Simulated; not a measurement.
# Cu2Hg: one candidate of a structure search, part 2 of 3

Where does this trial cell of Cu2Hg go when cell and atoms are let free?

DFT PBE, scalar-relativistic, plane waves, PAW. Earlier steps stand in the parts before.

## Step 3: Coarse relaxation

Input file input.yaml:

```yaml
crystal:
  lattice:
    - [5.24848351, 0.0, 0.0]
    - [0.0, 5.24848351, 0.0]
    - [0.0, 0.0, 3.81800317]
  atoms:
    - { symbol: Cu, position: [0.30600828, 0.30600828, 0.0] }
    - { symbol: Cu, position: [0.69399172, 0.69399172, 0.0] }
    - { symbol: Cu, position: [0.80600828, 0.19399172, 0.5] }
    - { symbol: Cu, position: [0.19399172, 0.80600828, 0.5] }
    - { symbol: Hg, position: [0.0, 0.0, 0.0] }
    - { symbol: Hg, position: [0.5, 0.5, 0.5] }
basis:
  ecutwfc: 420
kpoints:
  mp_grid: { grid: [4, 4, 4] }
hamiltonian:
  xc: pbe
scf:
  occupations: { method: gaussian, width: 0.1 }
  lower_state_search: "off"
output:
  forces: true
  stress: true
  eigenvalues: true
relax:
  adjacent_minimum: "off"
  f_tol: 0.04
  max_steps: 70
  cell: { stress_tol: 0.4 }
```

Run with:

```bash
dft run input.yaml --threads 1 --pin off --max-ram 2560MiB --backend cpu --events-out ev --progress --plain --runs-dir out
```

What it wrote:

```text
Warning: RAYON_NUM_THREADS=1 ignored (pool sized by the plan → 1); use --threads N
Engine: dft, aarch64-unknown-linux-gnu
Pseudopotentials: kind: paw
Pseudopotential: Cu, paw, valence charge 19, recommended cutoff 420 eV (normal), Cu.paw
Pseudopotential: Hg, paw, valence charge 20, recommended cutoff 420 eV (normal), Hg.paw
Functional definition: PBE
  parameter kappa = 0.804
  parameter beta = 0.06672455060314922
  exchange = pbe_x(kappa = kappa, mu = beta*pi^2/3)
  correlation = pbe_c(beta = beta)
Crystal: 6 atoms, lattice volume = 105.173 Å³
Basis set: ecut = 420 eV, 2069 PW (Γ), exchange–correlation on 72×72×54 points (8 copies of the dense FFT grid, shifted against one another)
Bands: 70, of which v1, the nominal top of the filled ones, is band 58 counted from 1 (57 counted from 0)
Symmetry: 16 space group operations
Space group: P42/mnm (ITA 136), of the structure as read, at distance tolerance 4.7e-5 Å
k-points: 18 of 64
Non-local potential: Cu, projectors of the file, l = 0: 3, l = 1: 2, l = 2: 3, l = 3: 1
Non-local potential: Hg, projectors of the file, l = 0: 3, l = 1: 2, l = 2: 2, l = 3: 1
PAW form: soft (Blöchl's): semilocal exchange-correlation on the pseudo side does not see the compensation charge
PAW one-centre angular grid: Cu, 590 points (default); XC on 64 Gauss nodes
PAW one-centre angular grid: Hg, 590 points (default); XC on 64 Gauss nodes
Initial density: superposition of atomic densities (neutral atoms: chi_scale 0, normalization atom), corrected by the library's trained network
Initial wavefunctions: pseudopotential atomic-orbital guess
Functional: x = pbe(κ = 0.804, μ = 0.2195149727645171), c = pbe(β = 0.06672455060314922)
SCF iter   1: F=—  HF=-54121.186287 eV  |F-HF|=—  |Δ(HF+E_count)|=         —  Δρ=2.70e-3  dr2=4.23e-3  ethr=1.77e-3  ⟨swp⟩=5.6  Hψ=4528  notcnv=0  defer=13
preconditioner: auto → LDOS  [insulator: Δε(μ)=0.139 eV  Ē_g=10.354 eV  σ=0.100 eV  W_gap=0.51  n_scr=38 (ndim 8)  ℏωp=29.9 eV  f_vac=0.057  D(μ)=2.07/eV (n_scr^D=10)  ε∞_Penn≈9.3  β→1.0]
SCF iter   2: F=—  HF=-54121.190031 eV  |F-HF|=—  |Δ(HF+E_count)|=   3.74e-3  Δρ=4.67e-3  dr2=1.32e-2  ethr=3.65e-6  ⟨swp⟩=2.0  Hψ=2470  notcnv=0  defer=24
SCF iter   3: F=—  HF=-54121.188212 eV  |F-HF|=—  |Δ(HF+E_count)|=   1.82e-3  Δρ=2.78e-3  dr2=4.68e-3  ethr=3.65e-6  ⟨swp⟩=2.2  Hψ=2166  notcnv=0  defer=24
SCF iter   4: F=—  HF=-54121.187198 eV  |F-HF|=—  |Δ(HF+E_count)|=   1.01e-3  Δρ=8.30e-4  dr2=4.13e-4  ethr=3.65e-6  ⟨swp⟩=2.0  Hψ=1507  notcnv=0  defer=24
SCF iter   5: F=—  HF=-54121.187103 eV  |F-HF|=—  |Δ(HF+E_count)|=   9.41e-5  Δρ=1.16e-4  dr2=8.21e-6  ethr=3.56e-7  ⟨swp⟩=2.0  Hψ=1530  notcnv=0  defer=24
SCF iter   6: F=—  HF=-54121.187051 eV  |F-HF|=—  |Δ(HF+E_count)|=   5.20e-5  Δρ=1.23e-5  dr2=8.91e-8  ethr=8.62e-11  ⟨swp⟩=8.6  Hψ=6769  notcnv=0
SCF iter   7: F=-54121.187051 eV  HF=-54121.187051 eV  |F-HF|=4.03e-9  |Δ(HF+E_count)|=   2.87e-8  Δρ=1.86e-6  dr2=4.34e-9  ethr=7.68e-11  ⟨swp⟩=2.1  Hψ=4348  notcnv=0
SCF 1 converged in 7 iterations: F = -54121.187051 eV  dr2 = 4.34e-9
relax step   1: F+E_penalty+E_count = -54121.18705142 eV  Δ(F+E_penalty+E_count) = +0.000e0 eV  max|allowed force component| = 9.473e-1 eV/Å  Δτ_max = 0.0000 Å  P = +25.101 GPa  Ω = 105.173 Å³  (7 SCF iters, dr2 threshold 1.00e-7 eV, accepted)
Crystal: 6 atoms, lattice volume = 117.565 Å³
Basis set: ecut = 420 eV, 2321 PW (Γ), exchange–correlation on 72×72×54 points (8 copies of the dense FFT grid, shifted against one another)
Initial density: handed on by an earlier stage of this run
Initial wavefunctions: those handed on with the density
iter 1 solved again at ethr=2.18e-4 eV; its pass at ethr=3.10e-3 eV (dr2=2.53e-1 eV) is discarded
SCF iter   1: F=—  HF=-54122.735508 eV  |F-HF|=—  |Δ(HF+E_count)|=         —  Δρ=1.69e-2  dr2=2.52e-1  ethr=2.18e-4  ⟨swp⟩=1.8  Hψ=6377  notcnv=0
preconditioner: auto → LDOS  [insulator: Δε(μ)=0.106 eV  Ē_g=9.780 eV  σ=0.100 eV  W_gap=0.53  n_scr=38 (ndim 8)  ℏωp=28.2 eV  f_vac=0.084  D(μ)=2.51/eV (n_scr^D=18)  ε∞_Penn≈9.3  β→1.0]
SCF iter   2: F=—  HF=-54122.940363 eV  |F-HF|=—  |Δ(HF+E_count)|=   2.05e-1  Δρ=4.44e-2  dr2=1.34e0  ethr=2.17e-4  ⟨swp⟩=2.6  Hψ=2518  notcnv=0  recentre
SCF iter   3: F=—  HF=-54122.689092 eV  |F-HF|=—  |Δ(HF+E_count)|=   2.51e-1  Δρ=7.91e-3  dr2=5.39e-2  ethr=2.17e-4  ⟨swp⟩=2.0  Hψ=2579  notcnv=0  defer=103
SCF iter   4: F=—  HF=-54122.678333 eV  |F-HF|=—  |Δ(HF+E_count)|=   1.08e-2  Δρ=6.08e-4  dr2=4.29e-4  ethr=4.64e-5  ⟨swp⟩=2.0  Hψ=1538  notcnv=0  defer=103
SCF iter   5: F=—  HF=-54122.678698 eV  |F-HF|=—  |Δ(HF+E_count)|=   3.65e-4  Δρ=6.69e-4  dr2=2.67e-4  ethr=3.70e-7  ⟨swp⟩=2.2  Hψ=1820  notcnv=0  defer=103
SCF iter   6: F=—  HF=-54122.678723 eV  |F-HF|=—  |Δ(HF+E_count)|=   2.47e-5  Δρ=1.02e-4  dr2=9.95e-6  ethr=2.30e-7  ⟨swp⟩=2.0  Hψ=1556  notcnv=0  defer=103
SCF iter   7: F=-54122.678721 eV  HF=-54122.678721 eV  |F-HF|=3.75e-9  |Δ(HF+E_count)|=   1.12e-6  Δρ=1.52e-5  dr2=3.52e-7  ethr=5.17e-10  ⟨swp⟩=8.2  Hψ=6612  notcnv=0
SCF 2 converged in 7 iterations: F = -54122.678721 eV  dr2 = 3.52e-7
relax step   2: F+E_penalty+E_count = -54122.67872141 eV  Δ(F+E_penalty+E_count) = -1.492e0 eV  max|allowed force component| = 4.218e-1 eV/Å  Δτ_max = 0.0483 Å  P = +9.625 GPa  Ω = 117.565 Å³  energy of the carried Pulay correction = -6.457e-3 eV  (7 SCF iters, dr2 threshold 6.00e-7 eV, accepted)
Crystal: 6 atoms, lattice volume = 124.715 Å³
Basis set: ecut = 420 eV, 2427 PW (Γ), exchange–correlation on 72×72×54 points (8 copies of the dense FFT grid, shifted against one another)
iter 1 solved again at ethr=7.10e-5 eV; its pass at ethr=3.10e-3 eV (dr2=8.23e-2 eV) is discarded
SCF iter   1: F=—  HF=-54123.191347 eV  |F-HF|=—  |Δ(HF+E_count)|=         —  Δρ=9.41e-3  dr2=8.21e-2  ethr=7.10e-5  ⟨swp⟩=1.9  Hψ=6986  notcnv=0
preconditioner: auto → LDOS  [metal: Δε(μ)=0.093 eV  Ē_g=9.357 eV  σ=0.100 eV  W_gap=0.48  n_scr=38 (ndim 8)  ℏωp=27.4 eV  f_vac=0.107  D(μ)=3.69/eV (n_scr^D=30)  β→1.0]
SCF iter   2: F=—  HF=-54123.213222 eV  |F-HF|=—  |Δ(HF+E_count)|=   2.19e-2  Δρ=1.72e-2  dr2=2.06e-1  ethr=7.08e-5  ⟨swp⟩=2.0  Hψ=2426  notcnv=0  recentre
SCF iter   3: F=—  HF=-54123.176678 eV  |F-HF|=—  |Δ(HF+E_count)|=   3.65e-2  Δρ=5.63e-3  dr2=2.76e-2  ethr=7.08e-5  ⟨swp⟩=2.0  Hψ=2516  notcnv=0  defer=93
SCF iter   4: F=—  HF=-54123.171195 eV  |F-HF|=—  |Δ(HF+E_count)|=   5.48e-3  Δρ=4.52e-4  dr2=3.21e-4  ethr=2.38e-5  ⟨swp⟩=2.0  Hψ=1540  notcnv=0  defer=93
SCF iter   5: F=—  HF=-54123.171417 eV  |F-HF|=—  |Δ(HF+E_count)|=   2.21e-4  Δρ=2.91e-4  dr2=5.90e-5  ethr=2.77e-7  ⟨swp⟩=2.1  Hψ=2061  notcnv=0  defer=93
SCF iter   6: F=—  HF=-54123.171451 eV  |F-HF|=—  |Δ(HF+E_count)|=   3.42e-5  Δρ=5.09e-5  dr2=4.41e-6  ethr=5.09e-8  ⟨swp⟩=2.0  Hψ=1972  notcnv=0  defer=93
SCF iter   7: F=-54123.171450 eV  HF=-54123.171450 eV  |F-HF|=7.01e-8  |Δ(HF+E_count)|=   3.43e-7  Δρ=1.68e-5  dr2=5.24e-7  ethr=5.17e-10  ⟨swp⟩=7.4  Hψ=6212  notcnv=0
SCF 3 converged in 7 iterations: F = -54123.171450 eV  dr2 = 5.24e-7
relax step   3: F+E_penalty+E_count = -54123.17145025 eV  Δ(F+E_penalty+E_count) = -4.927e-1 eV  max|allowed force component| = 2.854e-1 eV/Å  Δτ_max = 0.0545 Å  P = +3.594 GPa  Ω = 124.715 Å³  energy of the carried Pulay correction = -9.868e-3 eV  (7 SCF iters, dr2 threshold 6.00e-7 eV, accepted)
[... from here on, the SCF cycles and remarks between the steps are left out ...]
relax step   4: F+E_penalty+E_count = -54123.45411813 eV  Δ(F+E_penalty+E_count) = -2.827e-1 eV  max|allowed force component| = 1.860e-1 eV/Å  Δτ_max = 0.0744 Å  P = +0.617 GPa  Ω = 127.815 Å³  energy of the carried Pulay correction = -1.128e-2 eV  (7 SCF iters, dr2 threshold 6.00e-7 eV, accepted)
relax step   5: F+E_penalty+E_count = -54123.58310617 eV  Δ(F+E_penalty+E_count) = -1.290e-1 eV  max|allowed force component| = 1.706e-1 eV/Å  Δτ_max = 0.0876 Å  P = -0.684 GPa  Ω = 127.299 Å³  energy of the carried Pulay correction = -1.105e-2 eV  (7 SCF iters, dr2 threshold 6.00e-7 eV, accepted)
relax step   6: F+E_penalty+E_count = -54123.59185737 eV  Δ(F+E_penalty+E_count) = -8.751e-3 eV  max|allowed force component| = 7.126e-3 eV/Å  Δτ_max = 0.0225 Å  P = -0.481 GPa  Ω = 127.088 Å³  energy of the carried Pulay correction = -1.095e-2 eV  (6 SCF iters, dr2 threshold 6.00e-7 eV, accepted)
relax step   7: F+E_penalty+E_count = -54123.59741540 eV  Δ(F+E_penalty+E_count) = -5.558e-3 eV  max|allowed force component| = 6.264e-3 eV/Å  Δτ_max = 0.0022 Å  P = -0.043 GPa  Ω = 125.667 Å³  energy of the carried Pulay correction = -1.031e-2 eV  (6 SCF iters, dr2 threshold 6.00e-7 eV, accepted)
relax step   8: F+E_penalty+E_count = -54123.73152004 eV  Δ(F+E_penalty+E_count) = -1.341e-1 eV  max|allowed force component| = 1.405e-2 eV/Å  Δτ_max = 0.0000 Å  P = +1.815 GPa  Ω = 125.667 Å³  stress off target by 4.62e0 GPa  SCF on the basis re-selected at this cell (its energy is not comparable with the rows above)  (8 SCF iters)
relax step   9: F+E_penalty+E_count = -54123.79147714 eV  Δ(F+E_penalty+E_count) = -5.996e-2 eV  max|allowed force component| = 1.176e-1 eV/Å  Δτ_max = 0.0103 Å  P = -0.367 GPa  Ω = 129.375 Å³  energy of the carried Pulay correction = -1.916e-3 eV  (7 SCF iters, dr2 threshold 6.00e-7 eV, accepted)
relax step  10: F+E_penalty+E_count = -54123.79634977 eV  Δ(F+E_penalty+E_count) = -4.873e-3 eV  max|allowed force component| = 8.775e-3 eV/Å  Δτ_max = 0.0085 Å  P = +0.082 GPa  Ω = 128.671 Å³  energy of the carried Pulay correction = -1.532e-3 eV  (5 SCF iters, dr2 threshold 6.00e-7 eV, accepted)
iter 1 solved again at ethr=1.57e-7 eV; its pass at ethr=3.10e-3 eV (dr2=1.82e-4 eV) is discarded
SCF iter   1: F=—  HF=-54123.791165 eV  |F-HF|=—  |Δ(HF+E_count)|=         —  Δρ=6.44e-4  dr2=1.62e-5  ethr=1.57e-7  ⟨swp⟩=3.1  Hψ=7576  notcnv=0
preconditioner: auto → LDOS  [insulator: Δε(μ)=0.138 eV  Ē_g=8.958 eV  σ=0.100 eV  W_gap=0.63  n_scr=32 (ndim 8)  ℏωp=27.0 eV  f_vac=0.099  D(μ)=2.03/eV (n_scr^D=6)  ε∞_Penn≈10.1  β→1.0]
SCF iter   2: F=—  HF=-54123.797437 eV  |F-HF|=—  |Δ(HF+E_count)|=   6.27e-3  Δρ=1.15e-4  dr2=1.22e-5  ethr=1.39e-8  ⟨swp⟩=2.0  Hψ=1859  notcnv=0
SCF iter   3: F=—  HF=-54123.797426 eV  |F-HF|=—  |Δ(HF+E_count)|=   1.17e-5  Δρ=1.54e-4  dr2=1.70e-5  ethr=1.06e-8  ⟨swp⟩=2.1  Hψ=2201  notcnv=0
SCF iter   4: F=—  HF=-54123.797436 eV  |F-HF|=—  |Δ(HF+E_count)|=   1.01e-5  Δρ=2.68e-5  dr2=4.25e-7  ethr=1.06e-8  ⟨swp⟩=2.0  Hψ=1641  notcnv=0
SCF iter   5: F=—  HF=-54123.797434 eV  |F-HF|=—  |Δ(HF+E_count)|=   1.38e-6  Δρ=6.67e-6  dr2=3.88e-8  ethr=3.67e-10  ⟨swp⟩=2.0  Hψ=1642  notcnv=0
SCF iter   6: F=-54123.797434 eV  HF=-54123.797434 eV  |F-HF|=1.41e-9  |Δ(HF+E_count)|=   5.52e-8  Δρ=2.12e-6  dr2=3.16e-9  ethr=3.31e-12  ⟨swp⟩=3.1  Hψ=5120  notcnv=0
SCF 11 converged in 6 iterations: F = -54123.797434 eV  dr2 = 3.16e-9
relax step  11: F+E_penalty+E_count = -54123.79743434 eV  Δ(F+E_penalty+E_count) = -1.085e-3 eV  max|allowed force component| = 9.077e-3 eV/Å  Δτ_max = 0.0000 Å  P = +0.058 GPa  Ω = 128.671 Å³  stress off target by 1.64e-1 GPa  SCF on the basis re-selected at this cell (its energy is not comparable with the rows above)  (6 SCF iters)
basis re-selected at this cell: Δ(F+E_penalty+E_count) = -1.085e-3 eV, ΔP = -0.024 GPa vs the last step (what re-selecting the basis moved, of the pressure what is left beyond the Pulay correction that the steps carried, after the strain that the cell walked since its last selection, with what the two solves' SCF thresholds leave and, on support functions, any second-order correction that the steps lacked; it is no measure of the basis error at this ecutwfc). This SCF's stress stands 1.64e-1 GPa from its target on what of the cell is left free (relax.cell.stress_tol is 4.00e-1 GPa) and its largest allowed force component is 9.08e-3 eV/Å (relax.f_tol is 4.00e-2 eV/Å): within both
SCF converged after 6 iterations
Free energy (F): -54123.797434 eV
Harris-Foulkes:  -54123.797434 eV  (|F-HF|=1.41e-9)
Internal energy: -54123.787269 eV  (E = F + TS)
E sigma→0 (E₀):  -54123.792352 eV
Entropy (-TS):   -0.010165 eV (-1.694 meV/atom)
Fermi energy:    10.395792 eV
--- Per-component energies (eV) ---
  E_band       = -2830.411998
  E_kinetic    = 2406.181905
  E_local      = -26875.557471  (includes V_loc(G=0)·N_el)
  E_nonlocal   = 1732.691865
  E_hartree    = 11812.523283
  E_xc         = -791.632632
  E_vxc        = -976.654712  (∫ρ·V_xc dr)
  E_paw        = -26567.757116  (= ΣΔE_a)
  E_vpaw       = -2742.112042  (= ΣTr[D̂ρ^β])
  E_aug_tail   = 0.002918  (compensation charges beyond the density's cutoff)
  E_ewald      = -15840.240022
  E_smearing   = -0.010165  (= −TS)
  E_closure    = -0.000000  (closes the sum)
  Σ components = -54123.797434   (vs F -54123.797434, Δ=0.00e0)
--- Forces (eV/Å), atoms counted from 1 ---
  atom   1  Cu     0.00907697     0.00907697     0.00000000
  atom   2  Cu    -0.00907697    -0.00907697     0.00000000
  atom   3  Cu     0.00907697    -0.00907697     0.00000000
  atom   4  Cu    -0.00907697     0.00907697     0.00000000
  atom   5  Hg    -0.00000000     0.00000000     0.00000000
  atom   6  Hg     0.00000000     0.00000000     0.00000000
  max |Σ_I F_I| component: 1.73e-17 eV/Å
--- Stress (GPa, compression-positive) ---
        0.005029       0.000000       0.000000
        0.000000       0.005029       0.000000
        0.000000       0.000000       0.164103
  P = ⅓ Tr σ = 0.0581 GPa (0.581 kbar)
--- Band table (eV; the first three rows and the last of 18) ---
  k-point 0: bands = ["-104.7199", "-104.7199", "-101.4842", "-101.4842", "-101.4764", "-101.4764", "-59.0066", "-59.0062", "-58.9309", "-58.9309", "-58.8924", "-58.8916", "-58.8843", "-58.8843", "-58.7794", "-58.7794", "-58.7726", "-58.7722", "-53.1960", "-53.1960", "-53.1537", "-53.1536", "-53.0871", "-53.0871", "2.4567", "2.5273", "2.9472", "3.2608", "3.2608", "3.2671", "3.3110", "3.3885", "3.3885", "3.5106", "3.7386", "5.8355", "7.3069", "7.4942", "7.4942", "7.8250", "7.8397", "8.0275", "8.2834", "8.3173", "8.3173", "8.4261", "8.4910", "8.4910", "8.5815", "8.5815", "8.6294", "8.6693", "8.7163", "8.7325", "8.7325", "8.7946", "10.1091", "10.1091", "10.5106", "12.6708", "13.0164", "15.2986", "15.3539", "15.3539", "15.7992", "17.1525", "17.1525", "17.2851", "17.9151", "18.5838"]
  k-point 1: bands = ["-104.7199", "-104.7199", "-101.4842", "-101.4842", "-101.4764", "-101.4764", "-59.0066", "-59.0063", "-58.9309", "-58.9309", "-58.8921", "-58.8915", "-58.8844", "-58.8844", "-58.7794", "-58.7794", "-58.7726", "-58.7723", "-53.1960", "-53.1960", "-53.1540", "-53.1539", "-53.0870", "-53.0870", "2.6248", "2.8381", "2.9365", "3.2168", "3.2168", "3.2985", "3.3096", "3.3096", "3.3338", "3.4745", "3.7799", "5.6667", "7.3758", "7.6865", "7.6865", "7.8216", "7.8692", "8.0181", "8.2779", "8.2779", "8.3497", "8.3745", "8.5099", "8.5099", "8.5210", "8.6025", "8.6771", "8.6771", "8.7221", "8.7221", "8.7581", "8.7909", "8.8160", "10.4716", "10.4716", "12.0564", "13.3937", "14.5354", "14.5354", "15.6891", "16.0722", "16.0722", "16.5074", "17.4590", "18.1583", "19.4070"]
  k-point 2: bands = ["-104.7199", "-104.7199", "-101.4842", "-101.4842", "-101.4764", "-101.4764", "-59.0065", "-59.0065", "-58.9309", "-58.9309", "-58.8916", "-58.8916", "-58.8844", "-58.8844", "-58.7794", "-58.7794", "-58.7724", "-58.7724", "-53.1960", "-53.1960", "-53.1542", "-53.1542", "-53.0869", "-53.0869", "2.8008", "2.8008", "3.1412", "3.1412", "3.2716", "3.2716", "3.3213", "3.3213", "3.3976", "3.3976", "4.5314", "4.5314", "7.5411", "7.5411", "7.8739", "7.8739", "7.8878", "7.8878", "8.0929", "8.0929", "8.2212", "8.2212", "8.4874", "8.4874", "8.6730", "8.6730", "8.7111", "8.7111", "8.7463", "8.7463", "8.7817", "8.7817", "9.7417", "9.7417", "11.2876", "11.2876", "12.8161", "12.8161", "14.5534", "14.5534", "16.7881", "16.7881", "17.8170", "17.8170", "18.8515", "18.8515"]
  k-point 17: bands = ["-104.7199", "-104.7199", "-101.4842", "-101.4842", "-101.4764", "-101.4764", "-59.0065", "-59.0065", "-58.9309", "-58.9309", "-58.8916", "-58.8916", "-58.8844", "-58.8844", "-58.7794", "-58.7794", "-58.7723", "-58.7723", "-53.1960", "-53.1960", "-53.1542", "-53.1542", "-53.0869", "-53.0869", "2.8179", "2.8179", "3.1070", "3.1070", "3.2488", "3.2488", "3.2736", "3.2736", "3.4727", "3.4727", "5.3510", "5.3510", "7.4425", "7.4425", "7.8009", "7.8009", "7.9329", "7.9329", "7.9961", "7.9961", "8.3415", "8.3415", "8.5761", "8.5761", "8.5772", "8.5772", "8.6323", "8.6323", "8.7149", "8.7149", "8.8260", "8.8260", "9.1347", "9.1347", "10.1235", "10.1235", "10.2953", "10.2953", "18.8450", "18.8450", "19.2752", "19.2752", "19.8198", "19.8198", "20.3145", "20.3145"]
--- Relaxed structure (9 steps of the walk, 9 accepted, 2 SCFs on fresh bases) ---
  F+E_penalty+E_count = -54123.79743434 eV   max|allowed force component| = 9.077e-3 eV/Å   (the final SCF, on the basis selected at the relaxed cell)
  cell:  # Å, volume = 128.6706 Å³
    - [5.224372354465539, -8.574133406934488e-34, 0.0]
    - [-8.574133406934488e-34, 5.224372354465539, 0.0]
    - [0.0, 0.0, 4.714231765107686]
  atoms:
    - { symbol: Cu, position: [0.34148456287895895, 0.34148456287895895, 0.0] }
    - { symbol: Cu, position: [0.6585154371210411, 0.6585154371210411, 0.0] }
    - { symbol: Cu, position: [0.841484562878959, 0.15851543712104113, 0.5] }
    - { symbol: Cu, position: [0.15851543712104113, 0.841484562878959, 0.5] }
    - { symbol: Hg, position: [-1.3220759655025054e-18, 2.203459942504177e-19, 0.0] }
    - { symbol: Hg, position: [0.5, 0.5, 0.5] }
```

Run time: 2 min. Hardware: 1 thread of Arm Neoverse V1, shared host; peak memory 0.46 GiB.

The steps of the relaxation:

| step | energy from step 1 (eV/cell) | largest force component (eV/Å) | pressure (GPa) | volume (Å³) |
| --- | --- | --- | --- | --- |
| 1 | 0.0000 | 0.9473 | 25.10 | 105.17 |
| 2 | -1.4917 | 0.4218 | 9.62 | 117.57 |
| 3 | -1.9844 | 0.2854 | 3.59 | 124.72 |
| 4 | -2.2671 | 0.1860 | 0.62 | 127.82 |
| 5 | -2.3961 | 0.1706 | -0.68 | 127.30 |
| 6 | -2.4048 | 0.0071 | -0.48 | 127.09 |
| 7 | -2.4104 | 0.0063 | -0.04 | 125.67 |
| 8 | -2.5445 | 0.0140 | 1.81 | 125.67 |
| 9 | -2.6044 | 0.1176 | -0.37 | 129.38 |
| 10 | -2.6093 | 0.0088 | 0.08 | 128.67 |
| 11 | -2.6104 | 0.0091 | 0.06 | 128.67 |

Step 1 is the start. Steps 8, 11 each repeat the geometry before them on a plane-wave basis chosen anew, so the energy can jump there without any move.

|  | before | after | change |
| --- | --- | --- | --- |
| a (Å) | 5.248 | 5.224 | -0.5 % |
| b (Å) | 5.248 | 5.224 | -0.5 % |
| c (Å) | 3.818 | 4.714 | +23.5 % |
| volume (Å³/atom) | 17.53 | 21.45 | +22.3 % |
| shortest distance (Å) | 2.271 | 2.342 | +3.1 % |
| space group (0.01 Å) | P4_2/mnm | P4_2/mnm | same |

The run keeps the 16 symmetry operations of the start, so it could not have lowered the symmetry.

(Part 2 of 3 ends here.)
